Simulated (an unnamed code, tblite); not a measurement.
# (Me2Ga-mu-NH2)3 (C₆H₂₄Ga₃N₃): spin states and exact exchange

Is the singlet the ground state of (Me2Ga-mu-NH2)3 (C₆H₂₄Ga₃N₃)? Other spin states are computed and compared level by level.

The runs use the unnamed code, Gaussian basis; as each input shows.

The runs, in order: triplet, at the geometry of the singlet (GFN1-xTB, GFN2-xTB, PBE0-D4/def2-TZVP, PBE-D4/def2-TZVP, r2SCAN-D4/def2-TZVP); the singlet's energies come from earlier runs.

## Step 1: The geometry

The geometry is that of the singlet, from an earlier relaxation (PBE-D4/def2-SVP).

36 atoms, charge 0, spin multiplicity 1.

Bond lengths: Ga1–C2 1.992 Å, Ga1–C3 1.992 Å, Ga1–N4 2.034 Å, Ga1–N12 2.034 Å, C2–H13 1.110 Å, C2–H14 1.110 Å, C2–H15 1.109 Å, C3–H16 1.110 Å, C3–H17 1.110 Å, C3–H18 1.109 Å, N4–Ga5 2.033 Å, N4–H19 1.031 Å, N4–H20 1.031 Å, Ga5–C6 1.992 Å, Ga5–C7 1.996 Å, Ga5–N8 2.035 Å, C6–H21 1.110 Å, C6–H22 1.109 Å and more. Angles: C2–Ga1–C3 122.5°, C2–Ga1–N4 107.4°, C2–Ga1–N12 109.2°, C3–Ga1–N4 109.1°, C3–Ga1–N12 107.4°, N4–Ga1–N12 98.7°, Ga1–C2–H13 110.8°, Ga1–C2–H14 111.0°, Ga1–C2–H15 112.5°, H13–C2–H14 106.8°, H13–C2–H15 107.9°, H14–C2–H15 107.7°, Ga1–C3–H16 111.0°, Ga1–C3–H17 110.7°, Ga1–C3–H18 112.5°, H16–C3–H17 106.8°, H16–C3–H18 107.7°, H17–C3–H18 107.9° and more.

As a file:

```xyz
36

Ga    0.98342    0.41682    1.68874
C     2.29847   -0.90919    2.38292
C     0.61288    2.14221    2.61346
N    -0.77067   -0.56786    1.38691
Ga   -0.96071   -1.79808   -0.22009
C     0.71147   -2.85084   -0.47393
C    -2.76925   -2.63471   -0.10950
N    -1.01677   -0.42025   -1.71727
Ga   -0.06071    1.36732   -1.52923
C     0.79104    1.77369   -3.28771
C    -1.33299    2.60133   -0.61976
N     1.43003    0.84857   -0.24819
H     3.30430   -0.45042    2.48366
H     2.00651   -1.26798    3.39240
H     2.39362   -1.79631    1.72508
H     1.53324    2.75902    2.68869
H     0.25995    1.96449    3.65096
H    -0.15591    2.74703    2.09177
H    -1.54461    0.11308    1.37609
H    -0.95140   -1.13971    2.22596
H     0.60080   -3.55821   -1.32185
H     0.94826   -3.45345    0.42678
H     1.59636   -2.21502   -0.68367
H    -2.99123   -3.23298   -1.01785
H    -3.57312   -1.87633   -0.00306
H    -2.84479   -3.32238    0.75870
H    -2.00457   -0.21520   -1.92872
H    -0.66607   -0.88343   -2.56873
H     1.42405    2.68383   -3.23101
H     0.02672    1.95787   -4.07141
H     1.43695    0.94156   -3.63857
H    -1.83244    2.13831    0.25631
H    -0.81848    3.51480   -0.25736
H    -2.12726    2.92916   -1.32205
H     2.10369    1.62953   -0.24187
H     1.95923    0.06376   -0.65661
```

## Step 2: Triplet at the fixed geometry, GFN1-xTB

Tight binding, by tblite at 300 K electronic temperature and without a spin-polarisation term:

```python
tblite.interface.Calculator('GFN1-xTB', numbers, positions, charge=0, uhf=2).singlepoint()
```

Energy -1061.4655 eV.

## Step 3: Triplet at the fixed geometry, GFN2-xTB

Tight binding, by tblite at 300 K electronic temperature and without a spin-polarisation term:

```python
tblite.interface.Calculator('GFN2-xTB', numbers, positions, charge=0, uhf=2).singlepoint()
```

Energy -1013.6192 eV.

## Step 4: Triplet at the fixed geometry, PBE0-D4/def2-TZVP

The input, in.yaml:

```yaml
crystal:
  periodic: [false, false, false]
  atoms:
    - {symbol: Ga, position_ang: [0.983415, 0.416819, 1.688742]}
    - {symbol: C, position_ang: [2.298473, -0.909188, 2.382920]}
    - {symbol: C, position_ang: [0.612881, 2.142205, 2.613458]}
    - {symbol: N, position_ang: [-0.770665, -0.567860, 1.386909]}
    - {symbol: Ga, position_ang: [-0.960706, -1.798078, -0.220086]}
    - {symbol: C, position_ang: [0.711465, -2.850838, -0.473935]}
    - {symbol: C, position_ang: [-2.769246, -2.634714, -0.109498]}
    - {symbol: N, position_ang: [-1.016769, -0.420250, -1.717265]}
    - {symbol: Ga, position_ang: [-0.060706, 1.367317, -1.529225]}
    - {symbol: C, position_ang: [0.791039, 1.773686, -3.287712]}
    - {symbol: C, position_ang: [-1.332991, 2.601326, -0.619758]}
    - {symbol: N, position_ang: [1.430032, 0.848575, -0.248189]}
    - {symbol: H, position_ang: [3.304300, -0.450420, 2.483658]}
    - {symbol: H, position_ang: [2.006506, -1.267978, 3.392397]}
    - {symbol: H, position_ang: [2.393615, -1.796310, 1.725076]}
    - {symbol: H, position_ang: [1.533238, 2.759023, 2.688686]}
    - {symbol: H, position_ang: [0.259954, 1.964488, 3.650959]}
    - {symbol: H, position_ang: [-0.155911, 2.747026, 2.091770]}
    - {symbol: H, position_ang: [-1.544605, 0.113082, 1.376086]}
    - {symbol: H, position_ang: [-0.951396, -1.139709, 2.225965]}
    - {symbol: H, position_ang: [0.600802, -3.558214, -1.321848]}
    - {symbol: H, position_ang: [0.948256, -3.453455, 0.426779]}
    - {symbol: H, position_ang: [1.596361, -2.215024, -0.683667]}
    - {symbol: H, position_ang: [-2.991230, -3.232979, -1.017849]}
    - {symbol: H, position_ang: [-3.573117, -1.876332, -0.003062]}
    - {symbol: H, position_ang: [-2.844792, -3.322379, 0.758695]}
    - {symbol: H, position_ang: [-2.004575, -0.215204, -1.928716]}
    - {symbol: H, position_ang: [-0.666075, -0.883426, -2.568729]}
    - {symbol: H, position_ang: [1.424046, 2.683831, -3.231006]}
    - {symbol: H, position_ang: [0.026720, 1.957871, -4.071407]}
    - {symbol: H, position_ang: [1.436949, 0.941558, -3.638568]}
    - {symbol: H, position_ang: [-1.832436, 2.138308, 0.256305]}
    - {symbol: H, position_ang: [-0.818484, 3.514805, -0.257357]}
    - {symbol: H, position_ang: [-2.127265, 2.929155, -1.322047]}
    - {symbol: H, position_ang: [2.103690, 1.629528, -0.241872]}
    - {symbol: H, position_ang: [1.959229, 0.063763, -0.656613]}
basis:
  gaussian: {orbitals: def2-TZVP, fitting: {mean_field: def2-universal-jkfit}}
magnetization: {spin_polarized: true, initial_magnetization: 2}
hamiltonian: {xc: pbe0, dispersion: d4}
scf: {omitted_lower_state_checks: [starts]}
output: {orbitals: {seedname: orbitals}}
```

On the command line:

```sh
dft run in.yaml --threads 2 --pin off --events-out ev --progress --plain --max-ram 32768MiB --backend cuda --devices 0, --max-vram 18GiB
```

Log:

```text
Functional definition: PBE0
  name "PBE0"
  cite "Adamo & Barone, J. Chem. Phys. 110, 6158 (1999) doi:10.1063/1.478522"
  cite "Perdew, Burke & Ernzerhof, Phys. Rev. Lett. 77, 3865 (1996) doi:10.1103/PhysRevLett.77.3865"
  parent pbe
  parameter a = 0.25
  parameter kappa = 0.804
  parameter beta = 0.06672455060314922
  exchange = (1 - a)*pbe_x(kappa = kappa, mu = beta*pi^2/3) + a*exact_x
  correlation = pbe_c(beta = beta)
these checks for a lower state are left out or cut short: starts
1911 factors; integrals over basis functions are off by at most 4.0e-1 eV
mean field evaluation 1: about -168145.8921 eV, gradient 1.0e2 eV
mean field evaluation 2: about -168116.3894 eV, gradient 1.3e2 eV
mean field evaluation 4: about -168185.4469 eV, gradient 1.8e1 eV
mean field evaluation 8: about -168187.5495 eV, gradient 1.2e0 eV
mean field evaluation 16: about -168187.5744 eV, gradient 1.4e-1 eV
mean field evaluation 32: about -168187.5773 eV, gradient 5.0e-5 eV
mean field -168187.57732300 eV, -6180.7794649858 hartree, gradient 4.2e-6 eV, S^2 2.006453; 0 other end points of the search recorded, 0 dependent functions left out
reference -168187.57738813 eV, -6180.7794673795 hartree; 88, 86 occupied and 479, 481 virtual orbitals, 1911 factors
Total energy: -168188.66847509 eV, -6180.8195640855 hartree
Checks for a lower state left out: starts
```

Run time: 12 s. Hardware: 1 × H100 (card shared with other runs) with 2 threads of AMD EPYC 7R13, shared host; peak host memory 1.2 GiB.

HOMO -1.29 eV, LUMO -6.32 eV (over both spins; with the spin held, an empty level of the minority spin lies below the top filled one); ⟨S²⟩ 2.006 (pure: 2.00).

## Step 5: Triplet at the fixed geometry, PBE-D4/def2-TZVP

start.molden holds the orbitals of an earlier run on this state, given as this run's starting guess.

Changes to in.yaml since step 4:

```diff
@@ -40,5 +40,5 @@
 basis:
-  gaussian: {orbitals: def2-TZVP, fitting: {mean_field: def2-universal-jkfit}}
+  gaussian: {orbitals: def2-TZVP, fitting: {mean_field: def2-universal-jkfit}, initial_orbitals: start.molden}
 magnetization: {spin_polarized: true, initial_magnetization: 2}
-hamiltonian: {xc: pbe0, dispersion: d4}
+hamiltonian: {xc: pbe, dispersion: d4}
 scf: {omitted_lower_state_checks: [starts]}
```

The command is unchanged.

Log:

```text
Functional definition: PBE
  name "PBE"
  cite "Perdew, Burke & Ernzerhof, Phys. Rev. Lett. 77, 3865 (1996) doi:10.1103/PhysRevLett.77.3865"
  parent pbe
  parameter kappa = 0.804
  parameter beta = 0.06672455060314922
  exchange = pbe_x(kappa = kappa, mu = beta*pi^2/3)
  correlation = pbe_c(beta = beta)
these checks for a lower state are left out or cut short: starts
1911 factors; integrals over basis functions are off by at most 4.0e-1 eV
mean field evaluation 1: about -168182.9671 eV, gradient 1.3e1 eV
mean field evaluation 2: about -168183.3636 eV, gradient 5.4e-1 eV
mean field evaluation 4: about -168183.4335 eV, gradient 5.1e-1 eV
mean field evaluation 8: about -168183.4361 eV, gradient 5.1e-4 eV
mean field -168183.43610022 eV, -6180.6272778558 hartree, gradient 2.4e-5 eV, S^2 2.001872; 0 other end points of the search recorded, 0 dependent functions left out
reference -168183.43618482 eV, -6180.6272809648 hartree; 88, 86 occupied and 479, 481 virtual orbitals, 1911 factors
Total energy: -168184.67299800 eV, -6180.6727330106 hartree
Checks for a lower state left out: starts
```

Wall time 7.5 s (1 × H100 (card shared with other runs) with 2 threads of AMD EPYC 7R13, shared host); peak host memory 1.1 GiB.

Report: HOMO -1.09 eV, LUMO -6.30 eV (over both spins; with the spin held, an empty level of the minority spin lies below the top filled one); ⟨S²⟩ 2.002 (pure: 2.00).

## Step 6: Triplet at the fixed geometry, r2SCAN-D4/def2-TZVP

Changes to in.yaml since step 5:

```diff
@@ -42,3 +42,3 @@
 magnetization: {spin_polarized: true, initial_magnetization: 2}
-hamiltonian: {xc: pbe, dispersion: d4}
+hamiltonian: {xc: r2scan, dispersion: d4}
 scf: {omitted_lower_state_checks: [starts]}
```

Same command.

Log, cut to the lines that bear on the results:

```text
Functional definition: r2SCAN
  name "r2SCAN"
  cite "Furness, Kaplan, Ning, Perdew & Sun, J. Phys. Chem. Lett. 11, 8208 (2020) doi:10.1021/acs.jpclett.0c02405"
  cite "Furness, Kaplan, Ning, Perdew & Sun, J. Phys. Chem. Lett. 11, 9248 (2020) doi:10.1021/acs.jpclett.0c03077"
  parent r2scan
[...]
1911 factors; integrals over basis functions are off by at most 4.0e-1 eV
[...]
mean field -168215.00263894 eV, -6181.7873267569 hartree, gradient 4.0e-6 eV, S^2 2.004734; 0 other end points of the search recorded, 0 dependent functions left out
reference -168215.00266787 eV, -6181.7873278201 hartree; 88, 86 occupied and 479, 481 virtual orbitals, 1911 factors
Total energy: -168215.36393291 eV, -6181.8006040654 hartree
Checks for a lower state left out: starts
```

Run time: 12 s. Hardware: 1 × H100 (card shared with other runs) with 2 threads of AMD EPYC 7R13, shared host; peak host memory 1.3 GiB.

HOMO -0.96 eV, LUMO -6.44 eV (over both spins; with the spin held, an empty level of the minority spin lies below the top filled one); ⟨S²⟩ 2.005 (pure: 2.00).

## Step 7: Triplet less singlet, vertical

The singlet's energies are those of its earlier runs, whose logs aren't repeated here.

| level | triplet less singlet, vertical (kJ/mol) | time |
| --- | --- | --- |
| GFN1-xTB | +570.9 | – |
| GFN2-xTB | +567.0 | – |
| PBE-D4/def2-TZVP | +495.3 | 14 s |
| r2SCAN-D4/def2-TZVP | +540.3 | 20 s |
| PBE0-D4/def2-TZVP | +587.5 | 18 s |

Times add the two runs. Tight binding without a spin term can't rank spin states.

## Step 8: What came out

```
                                                quantity                                       value
triplet less singlet, vertical, functionals in def2-TZVP  +495.3 (PBE-D4) to +587.5 kJ/mol (PBE0-D4)
```

In words: All functionals put the triplet above the singlet, over a spread of 92.2 kJ/mol. The checks for a lower triplet were left out, so another state of that spin may lie lower. These are electronic energies, without zero-point motion, entropy or surroundings.
